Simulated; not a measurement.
Crystal: Zr2BN.

```xyz
4
Lattice="1.6678 0.9629 5.5354 -1.6678 0.9629 5.5354 0.0000 -1.9258 5.5354" Properties=species:S:1:pos:R:3 pbc="T T T"
Zr    0.0000    0.0000   12.4138
Zr    0.0000    0.0000    4.1925
N     0.0000    0.0000    0.0000
B     0.0000    0.0000    8.3032
```

The cell comes from a database or a generator and needn't be the stable form of this composition.

Base run:

- Program: an electronic-structure code
- Functional: r2SCAN
- Potentials or basis: built-in PAW
- Cutoff: 500 eV (not typed: the program's choice for these potentials)
- k mesh: 9 × 9 × 9
- Occupations: fermi-dirac, width 0.05 eV
- Spin: no spin polarisation

Its results: band gap on the k mesh none (metal or under the smearing width); pressure -0.1 GPa; largest force 0.016 eV/Å.

The run is repeated on the same cell with these changes: functional from r2SCAN to LDA; cutoff from 500 eV (not typed: the program's choice for these potentials) to 420 eV (not typed: the program's choice for these potentials). What comes out?

Band gap on the k mesh none (metal or under the smearing width); pressure -9.4 GPa; largest force 0.309 eV/Å.

Caveats: the PAW data sets come from PBE, with cores solved anew for the run's functional, which leaves a small shift of forces and pressure.

Wall time of the runs with 4 atoms in the input: LDA band structure, 6.5 s; r2SCAN band structure, 12 s. They ran on 2 threads of Arm Neoverse V2. Launch command: `dft run input.yaml --threads 2 --pin off --max-ram 5632MiB --backend cpu --events-out ev --progress --plain --runs-dir out`. This isn't a like-for-like benchmark. The hosts were shared, so the times are rough. The program was a development build.
